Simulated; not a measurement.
# SrCo2As2: magnetic states

This session on SrCo2As2 sets out to see how the held total moment moves the results.

Method: DFT PBE, scalar-relativistic, plane waves, PAW.

1 further run of the same task is left out (set aside as unsound or not needed).

## 1. The structure to begin with

Symmetry: I4/mmm, No. 139, tetragonal system. The conventional cell has a = 3.982 Å, b = 3.982 Å, c = 11.449 Å, α = 90.00°, β = 90.00°, γ = 90.00°. Sr (site symmetry 4/mmm) has 8 As at 3.29 Å and 8 Co at 3.49 Å as nearest neighbours. Around Co (site symmetry -4m2) lie 4 As at 2.30 Å. Around As (site symmetry 4mm) lie 4 Co at 2.30 Å and 4 Sr at 3.29 Å.

Structure file:

```cif
data_structure
_symmetry_space_group_name_H-M 'P 1'
_symmetry_Int_Tables_number 1
_cell_length_a 6.3792
_cell_length_b 6.3792
_cell_length_c 6.3792
_cell_angle_alpha 143.632
_cell_angle_beta 143.632
_cell_angle_gamma 52.378
_cell_volume 90.75
loop_
_atom_site_label
_atom_site_type_symbol
_atom_site_fract_x
_atom_site_fract_y
_atom_site_fract_z
_atom_site_occupancy
Sr1 Sr 0.00000 0.00000 0.00000 1
Co1 Co 0.75000 0.25000 0.50000 1
Co2 Co 0.25000 0.75000 0.50000 1
As1 As 0.35135 0.35135 0.00000 1
As2 As 0.64865 0.64865 0.00000 1
```

Source of the structure: the Materials Project (structure only). It is taken as it stands there.

## 2. The base run, which the others are set against

The input, input.yaml:

```yaml
crystal:
  lattice:
    - [-1.9907572976, 1.9907572976, 5.7243631815]
    - [1.9907572976, -1.9907572976, 5.7243631815]
    - [1.9907572976, 1.9907572976, -5.7243631815]
  atoms:
    - { symbol: Sr, position: [0.0, 0.0, 0.0] }
    - { symbol: Co, position: [0.75, 0.25, 0.5], spin: 0.58 }
    - { symbol: Co, position: [0.25, 0.75, 0.5], spin: 0.58 }
    - { symbol: As, position: [0.35135471, 0.35135471, 0.0] }
    - { symbol: As, position: [0.64864529, 0.64864529, 0.0] }
basis:
  ecutwfc: 420
kpoints:
  mp_grid: { grid: [12, 12, 12] }
hamiltonian:
  xc: pbe
scf:
  occupations: { method: gaussian, width: 0.1 }
output:
  forces: true
  stress: true
  eigenvalues: true
  populations: true
  write_density: true
  write_potential: true
  elf: true
  volumetric_format: npy
magnetization:
  spin_polarized: true
```

Its results, from an earlier run: -4702.3598 eV/atom at zero smearing, pressure 2.15 GPa, largest force 0.550 eV/Å, no gap on the mesh, site moments Co +0.55 (×2) μB, in 15 SCF cycles and 2.3 min.

## 3. Held total moment: 0 μB

The input, input.yaml:

```yaml
crystal:
  lattice:
    - [-1.9907572976, 1.9907572976, 5.7243631815]
    - [1.9907572976, -1.9907572976, 5.7243631815]
    - [1.9907572976, 1.9907572976, -5.7243631815]
  atoms:
    - { symbol: Sr, position: [0.0, 0.0, 0.0] }
    - { symbol: Co, position: [0.75, 0.25, 0.5] }
    - { symbol: Co, position: [0.25, 0.75, 0.5] }
    - { symbol: As, position: [0.35135471, 0.35135471, 0.0] }
    - { symbol: As, position: [0.64864529, 0.64864529, 0.0] }
basis:
  ecutwfc: 420
kpoints:
  mp_grid: { grid: [12, 12, 12] }
hamiltonian:
  xc: pbe
scf:
  occupations: { method: gaussian, width: 0.1 }
  lower_state_search: "off"
output:
  forces: true
  stress: true
  eigenvalues: true
magnetization:
  spin_polarized: true
  initial_magnetization: 0.0
  spin_locking: { lock_magnetization: hard }
```

On the command line:

```
> dft run input.yaml --threads 1 --pin off --max-ram 2560MiB --backend cpu --events-out ev --progress --plain --runs-dir out
```

The log of the run, cut to the lines that bear on the results:

```text
Warning: output.stress: scf.convergence.dr2_threshold = 1e-7 eV (the SCF's general default) is looser than the 5e-10 eV advised for a printed stress (1e-10 eV for each atom of the cell: 5). What an SCF threshold leaves in a stress goes as its square root, and in the free energy as the [...]
Warning: RAYON_NUM_THREADS=1 ignored (pool sized by the plan → 1); use --threads N
[...]
Pseudopotentials: kind: paw
Pseudopotential: Sr, paw, valence charge 10, recommended cutoff 420 eV (normal), Sr.paw
Pseudopotential: Co, paw, valence charge 17, recommended cutoff 420 eV (normal), Co.paw
Pseudopotential: As, paw, valence charge 15, recommended cutoff 420 eV (normal), As.paw
Functional definition: PBE
[...]
Crystal: 5 atoms, lattice volume = 90.745 Å³
Basis set: ecut = 420 eV, 1807 PW (Γ), FFT grids on a1+a3, a2+a3, a3, exchange–correlation on 54×54×90 points (8 copies of the dense FFT grid, shifted against one another)
Bands: 45, of which v1, the nominal top of the filled ones, is band 37 counted from 1 (36 counted from 0)
Symmetry: 16 space group operations
Space group: I4/mmm (ITA 139), of the structure as read, at distance tolerance 4.5e-5 Å
k-points: 163 of 1728
[...]
SCF iter   1: F=—  HF=-23514.364457 eV  |F-HF|=—  |Δ(HF+E_count)|=         —  Δρ=7.93e-2 (↑7.93e-2 ↓7.93e-2)  dr2=2.37e1  dr2_m=0.00e0  M=0.000 μB ∫|m|=0.000 μB  β_m=0.30  ethr=3.10e-3  ⟨swp⟩=7.5  Hψ=31140  notcnv=0  defer=31
[...]
spin=Collinear: Kerker preconditioning applied to the charge; magnetization (m = ρ↑ − ρ↓) channel mixes plain (no charge-response kernel on spin).
[...]
SCF iter  16: F=-23511.729970 eV  HF=-23511.729970 eV  |F-HF|=2.51e-10  |Δ(HF+E_count)|=   2.64e-7  Δρ=2.37e-7 (↑2.37e-7 ↓2.37e-7)  dr2=3.10e-10  dr2_m=0.00e0  M=0.000 μB ∫|m|=0.000 μB  ethr=3.68e-11  ⟨swp⟩=2.1  Hψ=24394  notcnv=0
[...]
SCF converged after 16 iterations
Stability checked in part: among states of this total moment the steps that led to this state did not find it unstable. No probe was made; neither looks for a lower state of another moment (fixed_total_moment; see scf.lower_state_search)
an eigenvalue changed by more than its tolerance at an iteration that met the thresholds in force, so the SCF went on 2 times, its first undamped step at iteration 14: the last check found none over its tolerance
Magnetization: 0.0000 μB (37.0000 up, 37.0000 down)
Absolute magnetization: 0.0000 μB (∫|ρ↑−ρ↓|)
Spin contamination: 0.0000 ħ² per cell (⟨S²⟩ above its minimum at these occupations)
Per-site moments (μB) at R_I (Å): [(0.0, 1.3570152833798828), (0.0, 0.9505061442373718), (0.0, 0.9505061442373718), (0.0, 0.9505061442373719), (0.0, 0.9505061442373718)]
Free energy (F): -23511.729970 eV
[...]
E sigma→0 (E₀):  -23511.711037 eV
Entropy (-TS):   -0.037868 eV (-7.574 meV/atom)
Fermi energy:    13.058059 (↑ 13.058059, ↓ 13.058059) eV
[...]
--- Forces (eV/Å), atoms counted from 1 ---
  atom   1  Sr     0.00000000     0.00000000    -0.00000000
  atom   2  Co    -0.00000000    -0.00000000     0.00000000
  atom   3  Co    -0.00000000     0.00000000     0.00000000
  atom   4  As     0.00000000     0.00000000     0.58481893
  atom   5  As    -0.00000000     0.00000000    -0.58481893
[...]
--- Stress (GPa, compression-positive) ---
        1.334683       0.000000       0.000000
        0.000000       1.334683       0.000000
        0.000000       0.000000       2.749626
  P = ⅓ Tr σ = 1.8063 GPa (18.063 kbar)
--- Band table (eV; the first three rows and the last of 326) ---
[...]
```

It took 64 s on 1 thread of Arm Neoverse V2, shared host; peak memory 0.94 GiB.

Read-out: -4702.3422 eV/atom at zero smearing, pressure 1.81 GPa, largest force 0.585 eV/Å and no gap on the mesh. The log warns that no starting moments were given.

## 4. Held total moment: 1 μB

Edit input.yaml of step 3 so:

```diff
@@ -26,3 +26,3 @@
   spin_polarized: true
-  initial_magnetization: 0.0
+  initial_magnetization: 1.0
   spin_locking: { lock_magnetization: hard }
```

On the command line:

```
> dft run input.yaml --threads 1 --pin off --max-ram 2560MiB --backend cpu --events-out ev --progress --plain --runs-dir out
```

The log of the run, cut to the lines that bear on the results:

```text
[...]
SCF converged after 13 iterations
Stability checked in part: among states of this total moment the steps that led to this state did not find it unstable. No probe was made; neither looks for a lower state of another moment (fixed_total_moment; see scf.lower_state_search)
Magnetization: 1.0000 μB (37.5000 up, 36.5000 down)
Absolute magnetization: 1.1251 μB (∫|ρ↑−ρ↓|, with the PAW one-centre terms)
Spin contamination: 0.0359 ħ² per cell (⟨S²⟩ above its minimum at these occupations)
Per-site moments (μB) at R_I (Å): [(0.0042380171561505545, 1.3570152833798828), (0.5090734464792936, 0.9505061442373718), (0.5090734464792936, 0.9505061442373718), (-0.002385729509647402, 0.9505061442373719), (-0.002385729509647614, 0.9505061442373718)]
Free energy (F): -23511.804439 eV
[...]
E sigma→0 (E₀):  -23511.797146 eV
Entropy (-TS):   -0.014587 eV (-2.917 meV/atom)
Fermi energy:    13.035154 (↑ 13.004108, ↓ 13.066200) eV
[...]
--- Forces (eV/Å), atoms counted from 1 ---
  atom   1  Sr     0.00000000     0.00000000    -0.00000000
  atom   2  Co    -0.00000000     0.00000000     0.00000000
  atom   3  Co    -0.00000000    -0.00000000     0.00000000
  atom   4  As     0.00000000     0.00000000     0.57230214
  atom   5  As     0.00000000    -0.00000000    -0.57230214
[...]
--- Stress (GPa, compression-positive) ---
        1.887437       0.000000       0.000000
        0.000000       1.887437       0.000000
        0.000000       0.000000       2.470765
  P = ⅓ Tr σ = 2.0819 GPa (20.819 kbar)
--- Band table (eV; the first three rows and the last of 326) ---
[...]
```

It took 96 s on 1 thread of Arm Neoverse V2, shared host; peak memory 1 GiB.

Result: -4702.3594 eV/atom at zero smearing, pressure 2.08 GPa, largest force 0.572 eV/Å and no gap on the mesh. Site moments in spheres: Co +0.51 (×2) μB; cell moment 1.00 μB.

## 5. Held total moment set to 2 μB

Edit input.yaml of step 4 so:

```diff
@@ -26,3 +26,3 @@
   spin_polarized: true
-  initial_magnetization: 1.0
+  initial_magnetization: 2.0
   spin_locking: { lock_magnetization: hard }
```

On the command line:

```
> dft run input.yaml --threads 1 --pin off --max-ram 2560MiB --backend cpu --events-out ev --progress --plain --runs-dir out
```

The log of the run, cut to the lines that bear on the results:

```text
[...]
SCF converged after 12 iterations
Stability checked in part: among states of this total moment the steps that led to this state did not find it unstable. No probe was made; neither looks for a lower state of another moment (fixed_total_moment; see scf.lower_state_search)
Magnetization: 2.0000 μB (38.0000 up, 36.0000 down)
Absolute magnetization: 2.0798 μB (∫|ρ↑−ρ↓|, with the PAW one-centre terms)
Spin contamination: 0.0272 ħ² per cell (⟨S²⟩ above its minimum at these occupations)
Per-site moments (μB) at R_I (Å): [(0.04609372569693496, 1.3570152833798828), (0.8537970853753127, 0.9505061442373718), (0.8537970853753126, 0.9505061442373718), (0.024259841807873512, 0.9505061442373719), (0.02425984180787385, 0.9505061442373718)]
Free energy (F): -23511.715204 eV
[...]
E sigma→0 (E₀):  -23511.707947 eV
Entropy (-TS):   -0.014514 eV (-2.903 meV/atom)
Fermi energy:    12.937226 (↑ 13.154477, ↓ 12.719975) eV
[...]
--- Forces (eV/Å), atoms counted from 1 ---
  atom   1  Sr     0.00000000    -0.00000000     0.00000000
  atom   2  Co     0.00000000    -0.00000000     0.00000000
  atom   3  Co     0.00000000    -0.00000000     0.00000000
  atom   4  As    -0.00000000     0.00000000     0.50858647
  atom   5  As    -0.00000000     0.00000000    -0.50858647
[...]
--- Stress (GPa, compression-positive) ---
        3.396793       0.000000       0.000000
        0.000000       3.396793       0.000000
       -0.000000      -0.000000       1.571873
  P = ⅓ Tr σ = 2.7885 GPa (27.885 kbar)
--- Band table (eV; the first three rows and the last of 326) ---
[...]
```

Run time: 84 s. Hardware: 1 thread of Arm Neoverse V2, shared host; peak memory 1 GiB.

Result: -4702.3416 eV/atom at zero smearing, pressure 2.79 GPa, largest force 0.509 eV/Å and no gap on the mesh. Site moments in spheres: Co +0.85 (×2) μB; cell moment 2.00 μB.

[end of part 1 of 2]
